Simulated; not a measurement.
**CBF₅O: one molecule under many settings**

Aim: run CBF₅O under a spread of inputs, and see what each costs and gives.

Computed with an electronic-structure code, Gaussian basis. Level: the settings change from run to run.

## 1. The molecule

An earlier PBE0-D4 in a triple-zeta def2 set relaxation fixed the geometry.

SMILES `FB(F)OC(F)(F)F`, 8 atoms, charge 0, spin multiplicity 1.

Atoms are counted from 1 here; the program's logs count them from 0.

Bond lengths: F1–B2 1.312 Å, B2–F3 1.309 Å, B2–O4 1.367 Å, O4–C5 1.354 Å, C5–F6 1.330 Å, C5–F7 1.330 Å, C5–F8 1.320 Å. Angles: F1–B2–F3 120.2°, F1–B2–O4 122.6°, F3–B2–O4 117.2°, B2–O4–C5 123.8°, O4–C5–F6 111.5°, O4–C5–F7 111.5°, O4–C5–F8 108.3°, F6–C5–F7 108.1°, F6–C5–F8 108.6°, F7–C5–F8 108.6°.

Coordinates:

```mol
CBF5O
  3D, bonds by distance, orders not assigned

  8  7  0  0  0  0  0  0  0  0999 V2000
    0.1867   -1.6806    0.9171 F   0  0
    0.0537   -1.3261   -0.3391 B   0  0
    0.0184   -2.2358   -1.2795 F   0  0
   -0.0529   -0.0202   -0.7290 O   0  0
   -0.0327    1.0269    0.1299 C   0  0
   -1.0327    0.9610    1.0038 F   0  0
    1.1088    1.0786    0.8101 F   0  0
   -0.1570    2.1392   -0.5691 F   0  0
  1  2  8  0
  2  3  8  0
  2  4  8  0
  4  5  8  0
  5  6  8  0
  5  7  8  0
  5  8  8  0
M  END
```

## 2. RPA/STO-3G

Set apart from the defaults: a grid of angular degree 11.

The input, in.yaml:

```yaml
crystal:
  periodic: [false, false, false]
  atoms:
    - {symbol: F, position_ang: [0.186709, -1.680579, 0.917130]}
    - {symbol: B, position_ang: [0.053729, -1.326122, -0.339126]}
    - {symbol: F, position_ang: [0.018392, -2.235815, -1.279528]}
    - {symbol: O, position_ang: [-0.052871, -0.020220, -0.728957]}
    - {symbol: C, position_ang: [-0.032678, 1.026862, 0.129882]}
    - {symbol: F, position_ang: [-1.032718, 0.960985, 1.003821]}
    - {symbol: F, position_ang: [1.108753, 1.078603, 0.810054]}
    - {symbol: F, position_ang: [-0.157016, 2.139186, -0.569076]}
basis:
  gaussian: {orbitals: STO-3G, final_grid: {core_spheres: 5, valence_spheres: 4, degree: 11}}
hamiltonian: {xc: {name: HF}}
correlation: {method: rpa}
```

Command:

```sh
> dft run in.yaml --threads 4 --pin off --events-out ev --progress --plain --max-ram 11315MiB
```

The log of the run:

```text
Functional definition: HF
  name "HF"
  cite "Fock, Z. Phys. 61, 126 (1930) doi:10.1007/BF01340294"
  parent pbe
  exchange = exact_x
  correlation = 0
592 factors; integrals over basis functions are off by at most 4.2e-5 eV
mean field evaluation 1: about -17026.7573 eV, gradient 4.9e1 eV
mean field evaluation 2: about -17027.0318 eV, gradient 4.9e1 eV
mean field evaluation 4: about -17034.7012 eV, gradient 2.1e0 eV
mean field evaluation 8: about -17034.7168 eV, gradient 5.4e-5 eV
mean field -17034.71677229 eV, -626.0142948359 hartree, gradient 2.3e-6 eV, S^2 0.000000; 0 other end points of the search recorded, 0 dependent functions left out
8 core orbitals not correlated: weight in the atoms' cores, before any rotation towards them, 1.000 or more for the frozen orbitals, at most 0.000 for the correlated occupied ones
reference -17034.71677229 eV, -626.0142948359 hartree; 24, 24 occupied and 8, 8 virtual orbitals, 592 factors
Total energy: -17041.37461711 eV, -626.2589661203 hartree
```

Run time: 0.2 s. Hardware: 4 threads of Arm Neoverse V2, shared host.

## 3. revPBE/def2-TZVPP

Set apart from the defaults: unrestricted orbitals, atoms shaken by 0.03 Å, the search for lower states set to full.

The input, in.yaml:

```yaml
crystal:
  periodic: [false, false, false]
  atoms:
    - {symbol: F, position_ang: [0.202278, -1.657917, 0.920322]}
    - {symbol: B, position_ang: [0.041374, -1.322642, -0.340741]}
    - {symbol: F, position_ang: [-0.012404, -2.212822, -1.263330]}
    - {symbol: O, position_ang: [-0.077624, -0.003788, -0.700622]}
    - {symbol: C, position_ang: [-0.128764, 1.002192, 0.138696]}
    - {symbol: F, position_ang: [-1.069225, 0.946664, 0.961445]}
    - {symbol: F, position_ang: [1.093507, 1.070052, 0.882591]}
    - {symbol: F, position_ang: [-0.198695, 2.140287, -0.523814]}
basis:
  gaussian: {orbitals: def2-TZVPP}
magnetization: {spin_polarized: true, initial_magnetization: 0}
hamiltonian: {xc: {name: revPBE}}
scf: {lower_state_search: full}
output: {forces: true}
```

Same command.

The log of the run (excerpt; [...] marks lines left out):

```text
Functional definition: revPBE
  name "revPBE"
  cite "Zhang & Yang, Phys. Rev. Lett. 80, 890 (1998) doi:10.1103/PhysRevLett.80.890"
  cite "Perdew, Burke & Ernzerhof, Phys. Rev. Lett. 77, 3865 (1996) doi:10.1103/PhysRevLett.77.3865"
[...]
1280 factors; their error is unknown
[...]
mean field -17350.77178234 eV, -637.6291022255 hartree, gradient 3.8e-5 eV, S^2 0.000000; 0 other end points of the search recorded, 0 dependent functions left out
[...]
reference -17350.77182588 eV, -637.6291038254 hartree; 32, 32 occupied and 216, 216 virtual orbitals, 1280 factors
Total energy: -17350.77182588 eV, -637.6291038254 hartree
Atom 0 at     0.202278    -1.657917     0.920322 Å, force     0.087473    -0.442187     0.861819 eV/Å
Atom 1 at     0.041374    -1.322642    -0.340741 Å, force     0.094227     1.048612     1.061653 eV/Å
Atom 2 at    -0.012404    -2.212822    -1.263330 Å, force    -0.068549    -1.486510    -1.609433 eV/Å
Atom 3 at    -0.077624    -0.003788    -0.700622 Å, force    -0.106367    -1.312901    -2.075564 eV/Å
Atom 4 at    -0.128764     1.002192     0.138696 Å, force     4.371800     1.320023    -0.107600 eV/Å
Atom 5 at    -1.069225     0.946664     0.961445 Å, force    -3.667573    -0.361085     3.248858 eV/Å
Atom 6 at     1.093507     1.070052     0.882591 Å, force    -0.637137    -0.072139    -0.346312 eV/Å
Atom 7 at    -0.198695     2.140287    -0.523814 Å, force    -0.073873     1.306186    -1.033421 eV/Å
Dipole moment:    -0.162152    -0.143531    -0.086077 e Å
```

Run time: 4.3 s. Hardware: 4 threads of Arm Neoverse V2, shared host.

Largest force 4.913 eV/Å, dipole 1.12 D, ⟨S²⟩ 0.000.

## 4. LC-wPBE/cc-pCVTZ

Options: multiplicity 3, density fitting with cc-pVTZ-jkfit, high accuracy.

The input, in.yaml:

```yaml
crystal:
  periodic: [false, false, false]
  atoms:
    - {symbol: F, position_ang: [0.186709, -1.680579, 0.917130]}
    - {symbol: B, position_ang: [0.053729, -1.326122, -0.339126]}
    - {symbol: F, position_ang: [0.018392, -2.235815, -1.279528]}
    - {symbol: O, position_ang: [-0.052871, -0.020220, -0.728957]}
    - {symbol: C, position_ang: [-0.032678, 1.026862, 0.129882]}
    - {symbol: F, position_ang: [-1.032718, 0.960985, 1.003821]}
    - {symbol: F, position_ang: [1.108753, 1.078603, 0.810054]}
    - {symbol: F, position_ang: [-0.157016, 2.139186, -0.569076]}
basis:
  gaussian: {orbitals: cc-pCVTZ, fitting: {mean_field: cc-pVTZ-jkfit}}
magnetization: {spin_polarized: true, initial_magnetization: 2}
hamiltonian: {xc: {name: LC-wPBE}}
accuracy: high
output: {forces: true}
```

Same command.

The log of the run (excerpt; [...] marks lines left out):

```text
Functional definition: LC-wPBE
  name "LC-wPBE"
  cite "Vydrov & Scuseria, J. Chem. Phys. 125, 234109 (2006) doi:10.1063/1.2409292"
  cite "Heyd & Scuseria, J. Chem. Phys. 120, 7274 (2004) doi:10.1063/1.1668634"
  cite "Ernzerhof & Perdew, J. Chem. Phys. 109, 3313 (1998) doi:10.1063/1.476928"
  cite "Perdew, Burke & Ernzerhof, Phys. Rev. Lett. 77, 3865 (1996) doi:10.1103/PhysRevLett.77.3865"
  parent pbe
[...]
632 factors; integrals over basis functions are off by at most 1.3e1 eV
632 factors; integrals over basis functions are off by at most 2.0e-6 eV
[...]
mean field -17336.81187070 eV, -637.1160849352 hartree, gradient 9.1e-8 eV, S^2 2.005215; 6 other end points of the search recorded, 0 dependent functions left out
[...]
reference -17336.81187070 eV, -637.1160849352 hartree; 33, 31 occupied and 311, 313 virtual orbitals, 632 factors
Total energy: -17336.81187070 eV, -637.1160849352 hartree
Atom 0 at     0.186709    -1.680579     0.917130 Å, force     0.311675    -0.174815     3.337530 eV/Å
Atom 1 at     0.053729    -1.326122    -0.339126 Å, force     0.374175    -4.454177     1.449919 eV/Å
Atom 2 at     0.018392    -2.235815    -1.279528 Å, force    -0.167505    -1.846011    -2.965970 eV/Å
Atom 3 at    -0.052871    -0.020220    -0.728957 Å, force    -0.478625     5.280831    -2.117439 eV/Å
Atom 4 at    -0.032678     1.026862     0.129882 Å, force     0.010355     2.597454     1.705477 eV/Å
Atom 5 at    -1.032718     0.960985     1.003821 Å, force     0.149191    -0.555846    -0.663484 eV/Å
Atom 6 at     1.108753     1.078603     0.810054 Å, force    -0.203905    -0.575869    -0.631694 eV/Å
Atom 7 at    -0.157016     2.139186    -0.569076 Å, force     0.004638    -0.271567    -0.114339 eV/Å
Dipole moment:    -0.050533     0.796435    -0.077464 e Å
```

Run time: 30 s. Hardware: 4 threads of Arm Neoverse V2, shared host; peak memory 1.2 GiB.

Largest force 5.710 eV/Å, dipole 3.85 D, ⟨S²⟩ 2.005.

## 5. B3LYP5/aug-cc-pVDZ

Options: charge +1, multiplicity 2, high accuracy.

in.yaml: that of step 4 with these lines changed.

```diff
@@ -12,5 +12,6 @@
 basis:
-  gaussian: {orbitals: cc-pCVTZ, fitting: {mean_field: cc-pVTZ-jkfit}}
-magnetization: {spin_polarized: true, initial_magnetization: 2}
-hamiltonian: {xc: {name: LC-wPBE}}
+  gaussian: {orbitals: aug-cc-pVDZ}
+total_charge: 1
+magnetization: {spin_polarized: true, initial_magnetization: 1}
+hamiltonian: {xc: {name: B3LYP5}}
 accuracy: high
```

Same command.

The log of the run (excerpt; [...] marks lines left out):

```text
Functional definition: B3LYP5
  name "B3LYP5"
  cite "Stephens, Devlin, Chabalowski & Frisch, J. Phys. Chem. 98, 11623 (1994) doi:10.1021/j100096a001"
  cite "Becke, Phys. Rev. A 38, 3098 (1988) doi:10.1103/PhysRevA.38.3098"
  cite "Lee, Yang & Parr, Phys. Rev. B 37, 785 (1988) doi:10.1103/PhysRevB.37.785"
  cite "Vosko, Wilk & Nusair, Can. J. Phys. 58, 1200 (1980) doi:10.1139/p80-159"
[...]
3769 factors; integrals over basis functions are off by at most 2.9e-9 eV
[...]
mean field -17330.89691430 eV, -636.8987142965 hartree, gradient 4.7e-8 eV, S^2 0.755578; 7 other end points of the search recorded, 0 dependent functions left out
[...]
reference -17330.89696495 eV, -636.8987161579 hartree; 32, 31 occupied and 152, 153 virtual orbitals, 3769 factors
Total energy: -17330.89696495 eV, -636.8987161579 hartree
Atom 0 at     0.186709    -1.680579     0.917130 Å, force    -0.050077     0.670620    -0.151645 eV/Å
Atom 1 at     0.053729    -1.326122    -0.339126 Å, force     0.386704    -4.665838     1.462297 eV/Å
Atom 2 at     0.018392    -2.235815    -1.279528 Å, force    -0.067149     0.517272    -0.428422 eV/Å
Atom 3 at    -0.052871    -0.020220    -0.728957 Å, force    -0.218178     1.315374    -1.640729 eV/Å
Atom 4 at    -0.032678     1.026862     0.129882 Å, force    -0.092477     4.142390     1.513684 eV/Å
Atom 5 at    -1.032718     0.960985     1.003821 Å, force    -0.342419    -0.825019    -0.243228 eV/Å
Atom 6 at     1.108753     1.078603     0.810054 Å, force     0.381567    -0.785836    -0.309014 eV/Å
Atom 7 at    -0.157016     2.139186    -0.569076 Å, force     0.002031    -0.368963    -0.202943 eV/Å
Dipole moment:    -0.014586    -0.039113    -0.186554 e Å
```

Wall time 33 s (4 threads of Arm Neoverse V2, shared host); peak memory 1.4 GiB.

Largest force 4.905 eV/Å, ⟨S²⟩ 0.756.

## 6. MP2/def2-SVP

This run has coordinates scaled by 0.96.

The input, in.yaml:

```yaml
crystal:
  periodic: [false, false, false]
  atoms:
    - {symbol: F, position_ang: [0.179241, -1.613356, 0.880445]}
    - {symbol: B, position_ang: [0.051580, -1.273077, -0.325561]}
    - {symbol: F, position_ang: [0.017657, -2.146382, -1.228347]}
    - {symbol: O, position_ang: [-0.050756, -0.019411, -0.699799]}
    - {symbol: C, position_ang: [-0.031371, 0.985787, 0.124687]}
    - {symbol: F, position_ang: [-0.991409, 0.922545, 0.963669]}
    - {symbol: F, position_ang: [1.064403, 1.035459, 0.777652]}
    - {symbol: F, position_ang: [-0.150736, 2.053618, -0.546313]}
basis:
  gaussian: {orbitals: def2-SVP}
hamiltonian: {xc: {name: HF}}
correlation: {method: mp2}
```

Launched as before.

The log of the run:

```text
Functional definition: HF
  name "HF"
  cite "Fock, Z. Phys. 61, 126 (1930) doi:10.1007/BF01340294"
  parent pbe
  exchange = exact_x
  correlation = 0
1061 factors; integrals over basis functions are off by at most 1.2e-3 eV
mean field evaluation 1: about -17254.9408 eV, gradient 5.5e1 eV
mean field evaluation 2: about -17255.1248 eV, gradient 5.5e1 eV
mean field evaluation 4: about -17260.1251 eV, gradient 3.0e0 eV
mean field evaluation 8: about -17260.1626 eV, gradient 2.2e-1 eV
mean field -17260.16276452 eV, -634.2992822376 hartree, gradient 1.4e-6 eV, S^2 0.000000; 0 other end points of the search recorded, 0 dependent functions left out
8 core orbitals not correlated: weight in the atoms' cores, before any rotation towards them, 1.000 or more for the frozen orbitals, at most 0.000 for the correlated occupied ones
reference -17260.16276452 eV, -634.2992822376 hartree; 24, 24 occupied and 80, 80 virtual orbitals, 1061 factors
second order -34.75614053 eV of doubles, -0.00000000 eV of singles
Total energy: -17294.91890505 eV, -635.5765468437 hartree
```

Wall time 0.7 s (4 threads of Arm Neoverse V2, shared host).

[end of part 1 of 2]
